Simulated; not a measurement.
# FeCo3: convergence and cost, part 2 of 4

This session on FeCo3 sets out to test the ratio of density to wavefunction cutoff, then make a cell with atoms moved and axes strained at random.

DFT PBEsol, scalar-relativistic, plane waves, PAW.

## 4. Ratio of density to wavefunction cutoff set to 3

The input, input.yaml:

```yaml
crystal:
  lattice:
    - [3.53570262, 0.0, 0.0]
    - [0.0, 3.53570262, 0.0]
    - [0.0, 0.0, 3.53570262]
  atoms:
    - { symbol: Fe, position: [0.0, 0.0, 0.0], spin: 2.85 }
    - { symbol: Co, position: [0.5, 0.5, 0.0], spin: 1.83 }
    - { symbol: Co, position: [0.5, 0.0, 0.5], spin: 1.83 }
    - { symbol: Co, position: [0.0, 0.5, 0.5], spin: 1.83 }
basis:
  ecutwfc: 420
  ecutrho_ratio: 3
kpoints:
  mp_grid: { grid: [12, 12, 12] }
hamiltonian:
  xc: pbesol
scf:
  occupations: { method: gaussian, width: 0.1 }
output:
  forces: true
  stress: true
  eigenvalues: true
  populations: true
magnetization:
  spin_polarized: true
```

Launch:

```console
dft run input.yaml --threads 1 --pin off --max-ram 2560MiB --backend cpu --events-out ev --progress --plain --runs-dir out
```

Standard output:

```text
Warning: basis.ecutrho_ratio = 3 (ecutrho = 1260 eV) is below the records' recommended 1680 eV
settings of this run that can trade accuracy for cost: basis.ecutrho_ratio < 4. Do not mix this run's numbers with those of runs without the same settings; the input reference describes each key
Warning: RAYON_NUM_THREADS=1 ignored (pool sized by the plan → 1); use --threads N
Engine: dft, x86_64-unknown-linux-gnu
Pseudopotentials: kind: paw
Pseudopotential: Fe, paw, valence charge 16, recommended cutoff 420 eV (normal), Fe.paw
Pseudopotential: Co, paw, valence charge 17, recommended cutoff 420 eV (normal), Co.paw
Functional definition: PBEsol
  exchange = pbesol_x
  correlation = pbesol_c
Crystal: 4 atoms, lattice volume = 44.201 Å³
Basis set: ecut = 420 eV, 847 PW (Γ), exchange–correlation on 48×48×48 points (8 copies of the dense FFT grid, shifted against one another)
Bands: 46, of which v1, the nominal top of the filled ones, is band 34 counted from 1 (33 counted from 0)
Symmetry: 48 space group operations
Space group: Pm-3m (ITA 221), of the structure as read, at distance tolerance 3.5e-5 Å
Magnetic group: BNS 221.92 (UNI 1594), of the structure as read, at distance tolerance 3.5e-5 Å
k-points: 84 of 1728
Non-local potential: Fe, projectors of the file, l = 0: 3, l = 1: 2, l = 2: 3, l = 3: 1
Non-local potential: Co, projectors of the file, l = 0: 3, l = 1: 2, l = 2: 3, l = 3: 1
PAW form: soft (Blöchl's): semilocal exchange-correlation on the pseudo side does not see the compensation charge
PAW frozen core: Fe, regenerated for the run's functional, and the local potential with it (the file was generated under x = pbe(κ = 0.804, μ = 0.2195149727645171), c = pbe(β = 0.06672455060314922))
PAW frozen core: Co, regenerated for the run's functional, and the local potential with it (the file was generated under x = pbe(κ = 0.804, μ = 0.2195149727645171), c = pbe(β = 0.06672455060314922))
PAW one-centre angular grid: Fe, 590 points (default); XC on 64 Gauss nodes
PAW one-centre angular grid: Co, 590 points (default); XC on 64 Gauss nodes
Initial density: superposition of atomic densities (chi_scale 0.1, normalization cell)
Starting moments: Σ|m| = 8.34 μB on 4 of 4 sites
Initial wavefunctions: pseudopotential atomic-orbital guess
Functional: x = pbesol(κ = 0.804, μ = 0.12345679012345678), c = pbesol(β = 0.046)
SCF iter   1: F=—  HF=-19727.339882 eV  |F-HF|=—  |Δ(HF+E_count)|=         —  Δρ=8.79e-2 (↑7.28e-2 ↓8.79e-2)  dr2=6.09e0  dr2_m=2.73e-1  M=7.237 μB ∫|m|=7.432 μB  β_m=0.30  ethr=3.10e-3  ⟨swp⟩=5.5  Hψ=24720  notcnv=0  defer=159
Mixer restart at iter 1: flushing history
preconditioner: auto → Kerker (q_TF=auto, 2.924 Å⁻¹)  [metal: Δε(μ)=0.004 eV  Ē_g=8.759 eV  σ=0.100 eV  W_gap=0.02  n_scr=18 (ndim 8)  ℏωp=33.0 eV  f_vac=0.000  D(μ)=5.35/eV (n_scr^D=80)]
spin=Collinear: Kerker preconditioning applied to the charge; magnetization (m = ρ↑ − ρ↓) channel mixes plain (no charge-response kernel on spin).
SCF iter   2: F=—  HF=-19725.246861 eV  |F-HF|=—  |Δ(HF+E_count)|=    2.09e0  Δρ=4.55e-2 (↑1.62e-2 ↓4.55e-2)  dr2=4.44e-1  dr2_m=3.36e-1  M=7.756 μB ∫|m|=8.018 μB  β_m=0.35  ethr=3.10e-3  ⟨swp⟩=2.2  Hψ=13134  notcnv=0  defer=776
SCF iter   3: F=—  HF=-19726.190693 eV  |F-HF|=—  |Δ(HF+E_count)|=   9.44e-1  Δρ=2.20e-2 (↑2.20e-2 ↓1.82e-2)  dr2=3.81e-2  dr2_m=1.41e-1  M=7.720 μB ∫|m|=8.051 μB  β_m=0.56  ethr=6.62e-4  ⟨swp⟩=2.0  Hψ=9306  notcnv=0  defer=777
SCF iter   4: F=—  HF=-19727.325996 eV  |F-HF|=—  |Δ(HF+E_count)|=    1.14e0  Δρ=1.80e-2 (↑1.80e-2 ↓9.76e-3)  dr2=1.34e-1  dr2_m=2.91e-2  M=7.573 μB ∫|m|=7.982 μB  β_m=0.78  ethr=5.68e-5  ⟨swp⟩=2.0  Hψ=14838  notcnv=0  defer=776
SCF iter   5: F=—  HF=-19727.683167 eV  |F-HF|=—  |Δ(HF+E_count)|=   3.57e-1  Δρ=1.01e-2 (↑1.01e-2 ↓3.99e-3)  dr2=5.27e-2  dr2_m=5.03e-3  M=7.424 μB ∫|m|=7.894 μB  β_m=0.61  ethr=5.68e-5  ⟨swp⟩=2.0  Hψ=14871  notcnv=0  defer=777
SCF iter   6: F=—  HF=-19727.687701 eV  |F-HF|=—  |Δ(HF+E_count)|=   4.53e-3  Δρ=3.38e-3 (↑3.38e-3 ↓1.38e-3)  dr2=5.99e-3  dr2_m=1.12e-3  M=7.385 μB ∫|m|=7.862 μB  β_m=0.80  ethr=5.68e-5  ⟨swp⟩=2.0  Hψ=13577  notcnv=0  defer=784
SCF iter   7: F=—  HF=-19727.691777 eV  |F-HF|=—  |Δ(HF+E_count)|=   4.08e-3  Δρ=1.23e-3 (↑8.97e-4 ↓1.23e-3)  dr2=1.17e-3  dr2_m=1.56e-4  M=7.374 μB ∫|m|=7.863 μB  β_m=0.89  ethr=8.93e-6  ⟨swp⟩=2.1  Hψ=10821  notcnv=0  defer=783
SCF iter   8: F=—  HF=-19727.692091 eV  |F-HF|=—  |Δ(HF+E_count)|=   3.14e-4  Δρ=5.80e-4 (↑5.80e-4 ↓5.01e-4)  dr2=3.68e-4  dr2_m=1.58e-6  M=7.370 μB ∫|m|=7.862 μB  β_m=0.94  ethr=1.75e-6  ⟨swp⟩=1.8  Hψ=9226  notcnv=0  defer=784
SCF iter   9: F=—  HF=-19727.692048 eV  |F-HF|=—  |Δ(HF+E_count)|=   4.34e-5  Δρ=3.37e-4 (↑8.83e-5 ↓3.37e-4)  dr2=5.53e-5  dr2_m=7.90e-6  M=7.367 μB ∫|m|=7.859 μB  β_m=0.97  ethr=5.50e-7  ⟨swp⟩=2.1  Hψ=10340  notcnv=0  defer=784
SCF iter  10: F=—  HF=-19727.692052 eV  |F-HF|=—  |Δ(HF+E_count)|=   4.12e-6  Δρ=1.37e-4 (↑5.70e-5 ↓1.37e-4)  dr2=1.21e-5  dr2_m=7.29e-7  M=7.366 μB ∫|m|=7.859 μB  β_m=0.99  ethr=8.25e-8  ⟨swp⟩=1.5  Hψ=8060  notcnv=0  defer=784
SCF iter  11: F=—  HF=-19727.692052 eV  |F-HF|=—  |Δ(HF+E_count)|=   2.00e-7  Δρ=1.98e-5 (↑1.22e-5 ↓1.98e-5)  dr2=2.39e-7  dr2_m=1.38e-8  M=7.367 μB ∫|m|=7.859 μB  β_m=0.99  ethr=1.81e-8  ⟨swp⟩=2.2  Hψ=10155  notcnv=0  defer=783
SCF iter  12: F=—  HF=-19727.692052 eV  |F-HF|=—  |Δ(HF+E_count)|=   5.12e-8  Δρ=5.35e-6 (↑2.22e-6 ↓5.35e-6)  dr2=1.19e-8  dr2_m=1.86e-9  M=7.367 μB ∫|m|=7.859 μB  β_m=1.00  ethr=3.56e-10  ⟨swp⟩=2.0  Hψ=10458  notcnv=0  defer=783
SCF iter  13: F=-19727.692052 eV  HF=-19727.692052 eV  |F-HF|=9.52e-9  |Δ(HF+E_count)|=   2.29e-9  Δρ=3.37e-6 (↑1.92e-6 ↓3.37e-6)  dr2=1.06e-8  dr2_m=5.25e-10  M=7.367 μB ∫|m|=7.859 μB  ethr=1.78e-11  ⟨swp⟩=6.8  Hψ=29984  notcnv=0
SCF 1 converged in 13 iterations: F = -19727.692052 eV  dr2 = 1.06e-8
SCF converged after 13 iterations
Magnetization: 7.3667 μB (37.1833 up, 29.8167 down)
Absolute magnetization: 7.8610 μB (∫|ρ↑−ρ↓|, with the PAW one-centre terms)
Spin contamination: 0.1158 ħ² per cell (⟨S²⟩ above its minimum at these occupations)
Per-site moments (μB) at R_I (Å): [(2.5915966359562, 1.0312992107801802), (1.6613542945345996, 1.0312992107801802), (1.6613542945345998, 1.0312992107801802), (1.6613542945346005, 1.0312992107801802)]
Free energy (F): -19727.692052 eV
Harris-Foulkes:  -19727.692052 eV  (|F-HF|=9.52e-9)
Internal energy: -19727.670962 eV  (E = F + TS)
E sigma→0 (E₀):  -19727.681507 eV
Entropy (-TS):   -0.021090 eV (-5.272 meV/atom)
Fermi energy:    18.387673 eV
--- Per-component energies (eV) ---
  E_band       = -956.588501
  E_kinetic    = 1710.484799
  E_local      = -10614.071475  (includes V_loc(G=0)·N_el)
  E_nonlocal   = 1588.227900
  E_hartree    = 4440.858082
  E_xc         = -589.763478
  E_vxc        = -764.152002  (∫ρ·V_xc dr)
  E_paw        = -5783.105099  (= ΣΔE_a)
  E_vpaw       = -1758.799319  (= ΣTr[D̂ρ^β])
  E_aug_tail   = 0.001022  (compensation charges beyond the density's cutoff)
  E_ewald      = -10481.047173
  E_core_change = 0.744459  (= ΣΔE_core)
  E_smearing   = -0.021090  (= −TS)
  E_closure    = 0.000000  (closes the sum)
  Σ components = -19727.692052   (vs F -19727.692052, Δ=0.00e0)
--- Forces (eV/Å), atoms counted from 1 ---
  atom   1  Fe    -0.00000000    -0.00000000     0.00000000
  atom   2  Co     0.00000000     0.00000000     0.00000000
  atom   3  Co     0.00000000    -0.00000000     0.00000000
  atom   4  Co     0.00000000    -0.00000000     0.00000000
  max |Σ_I F_I| component: 4.02e-28 eV/Å
--- Stress (GPa, compression-positive) ---
       -8.456432       0.000000       0.000000
       -0.000000      -8.456432       0.000000
        0.000000       0.000000      -8.456432
  P = ⅓ Tr σ = -8.4564 GPa (-84.564 kbar)
--- Band table (eV; the first three rows and the last of 168) ---
  k-point 0 ↑: bands = ["-77.3065", "-77.2554", "-77.2554", "-69.6634", "-40.7959", "-40.7959", "-40.7959", "-40.6270", "-40.6270", "-40.6270", "-40.5831", "-40.5831", "-40.5831", "-35.8343", "-35.8343", "-35.8343", "9.3912", "13.1054", "13.1054", "13.2410", "13.8283", "13.8283", "13.8283", "15.8213", "15.8213", "15.8213", "16.8662", "16.8662", "17.6232", "17.7078", "17.7078", "17.9860", "17.9860", "17.9860", "18.1951", "18.1951", "18.1951", "20.8100", "20.8100", "20.8100", "27.8876", "27.8876", "28.0095", "32.7926", "32.7926", "32.7926"]
  k-point 1 ↑: bands = ["-77.3058", "-77.2561", "-77.2553", "-69.6635", "-40.7940", "-40.7940", "-40.7927", "-40.6275", "-40.6275", "-40.6271", "-40.5865", "-40.5844", "-40.5844", "-35.8348", "-35.8344", "-35.8344", "9.4830", "13.1341", "13.1552", "13.2809", "13.8590", "13.8638", "13.8638", "15.7834", "15.8500", "15.8500", "16.8315", "16.8792", "17.5871", "17.6630", "17.6842", "17.8035", "17.8035", "17.9861", "18.0765", "18.0765", "18.1951", "20.3528", "21.1290", "21.1290", "27.9039", "27.9757", "28.5260", "32.4530", "32.4530", "32.5180"]
  k-point 2 ↑: bands = ["-77.3035", "-77.2583", "-77.2553", "-69.6634", "-40.7886", "-40.7886", "-40.7833", "-40.6293", "-40.6293", "-40.6275", "-40.5966", "-40.5877", "-40.5877", "-35.8363", "-35.8347", "-35.8347", "9.7551", "13.1926", "13.2980", "13.4085", "13.9497", "13.9704", "13.9704", "15.6737", "15.9361", "15.9361", "16.7324", "16.9178", "17.2936", "17.2936", "17.4674", "17.5333", "17.6312", "17.8957", "17.8957", "17.9864", "18.1953", "19.3100", "21.8811", "21.8811", "27.9557", "28.0204", "29.9736", "31.4147", "31.4147", "31.8524"]
  k-point 83 ↓: bands = ["-75.2554", "-75.2554", "-75.2554", "-66.6595", "-38.9126", "-38.7946", "-38.7946", "-38.7946", "-38.6274", "-38.6274", "-38.5994", "-38.5994", "-38.5994", "-32.9048", "-32.9048", "-32.9048", "14.2281", "14.2281", "14.2281", "14.3234", "17.3552", "17.3552", "17.3552", "17.5058", "17.5058", "17.5058", "17.6859", "17.6859", "18.0191", "18.1625", "18.1625", "18.1625", "19.6398", "19.6398", "19.6398", "20.0913", "20.0913", "20.0913", "20.2111", "20.2111", "25.7152", "25.7152", "25.7152", "25.9849", "39.2732", "39.2732"]
--- Löwdin populations: 4 sites ---
  site symbol       q [e]    m [muB]
     0     Fe     15.7855     2.6420
     1     Co     16.7683     1.6566
     2     Co     16.7683     1.6566
     3     Co     16.7683     1.6566
  spilling = 0.013576 (of n_electrons = 67.000000)
settings of this run that can trade accuracy for cost: basis.ecutrho_ratio < 4. Do not mix this run's numbers with those of runs without the same settings; the input reference describes each key
```

Run time: 17 s. Hardware: 1 thread of Intel Xeon 6975P-C (Granite Rapids), shared host; peak memory 0.62 GiB.

Result: -4931.9204 eV/atom at zero smearing, pressure -8.46 GPa and no gap on the mesh. Site moments in spheres: Fe +2.59, Co +1.66 (×3) μB; cell moment 7.37 μB. The log warns that the cutoff lies under the recommended one.

(Part 2 of 4 ends here.)
